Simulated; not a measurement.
# TaH+ (doublet): inputs that go wrong

2 inputs are run for TaH+ (doublet) as typed; the log has to tell whether the result can be used and what must change.

Computed with an electronic-structure code, Gaussian basis. Level: the settings change from run to run.

11 further runs of the same task are left out: 6 for a known fault of the program, 3 that didn't finish, 2 set aside as unsound or not needed.

## 1. The system

The geometry is a PBE0/def2-TZVP stationary point (not a proven minimum) of the parent state, kept for this charge and spin. No spin-orbit coupling is included. Elements past krypton take def2 core potentials.

2 atoms, charge 1, spin multiplicity 2.

Atoms are counted from 1 here; the program's logs count them from 0.

Bond lengths: Ta1–H2 1.734 Å.

## 2. Attempt 1

File in.yaml:

```yaml
crystal:
  periodic: [false, false, false]
  atoms:
    - {symbol: Ta, position_ang: [0.000000, 0.000000, 0.000000]}
    - {symbol: H, position_ang: [0.000000, 0.000000, 1.734000]}
basis:
  gaussian: {orbitals: def2-SVPD}
total_charge: 1
magnetization: {spin_polarized: false, initial_magnetization: 1}
correlation: {method: fic_mrcisd_q, electrons: outside_noble_gas, active_space: {window: {electrons: 3, orbitals: 3}, states: [{multiplicity: 2, weights: [1, 1]}], root: 5}}
scf: {lower_state_search: full}
```

Started as:

```bash
> dft run in.yaml --threads 1 --pin off --events-out ev --progress --plain --max-ram 2393MiB
```

The program printed:

```text
Error: the active space averages no state 5, counted from zero
```

Run time: 0.03 s. Hardware: 1 thread of Arm Neoverse V2, shared host.

Diagnosis: The run was refused. The root asked for lies beyond the states averaged. Fix: average more states or name a lower root.

## 3. Attempt 2

File in.yaml:

```yaml
crystal:
  periodic: [false, false, false]
  atoms:
    - {symbol: Ta, position_ang: [0.000000, 0.000000, 0.000000]}
    - {symbol: H, position_ang: [0.000000, 0.000000, 1.734000]}
basis:
  gaussian: {orbitals: def2-TZVPP, fitting: {mean_field: def2-universal-jkfit}}
total_charge: 1
magnetization: {spin_polarized: false, initial_magnetization: 1}
correlation: {method: ccsdtq, electrons: all}
accuracy: high
scf: {omitted_lower_state_checks: [cluster_reference]}
output: {forces: true}
```

Same command.

The program printed:

```text
Functional definition: HF
  name "HF"
  cite "Fock, Z. Phys. 61, 126 (1930) doi:10.1007/BF01340294"
  parent pbe
  exchange = exact_x
  correlation = 0
these checks for a lower state are left out or cut short: cluster_reference
245 factors; integrals over basis functions are off by at most 9.9e-1 eV
mean field evaluation 1: about -1537.8707 eV, gradient 1.7e1 eV
mean field evaluation 2: about -1538.8493 eV, gradient 8.6e0 eV
mean field evaluation 4: about -1539.0880 eV, gradient 1.1e0 eV
mean field evaluation 8: about -1539.1617 eV, gradient 2.8e-2 eV
mean field evaluation 16: about -1539.4041 eV, gradient 7.4e-1 eV
mean field evaluation 32: about -1538.9523 eV, gradient 1.4e-2 eV
mean field evaluation 64: about -1539.4633 eV, gradient 2.1e0 eV
mean field evaluation 96: about -1539.1261 eV, gradient 1.6e0 eV
mean field evaluation 128: about -1539.1608 eV, gradient 1.3e-1 eV
mean field -1539.47658327 eV, -56.5747209403 hartree, gradient 2.3e-8 eV, S^2 0.750000; 18 other end points of the search recorded, 0 dependent functions left out
reference -1539.47658327 eV, -56.5747209403 hartree; 7, 6 occupied and 63, 64 virtual orbitals, 245 factors
```

Run time: 99 s. Hardware: 1 thread of Arm Neoverse V2, shared host.

Diagnosis: The run was cut at its time limit. The job is too large for the time given. Cure: a smaller basis or space, or a lower level; a longer limit helps only where the log shows it near its end.

## 4. How the runs ended

```
attempt                      level                  ended                                               cause    time
      1    MRCISD+Q(3,3)/def2-SVPD                refused  the root asked for lies beyond the states averaged  0.03 s
      2  CCSDTQ on ROHF/def2-TZVPP  cut at its time limit             the job is too large for the time given    99 s
```

1 refused, 1 cut at its time limit.
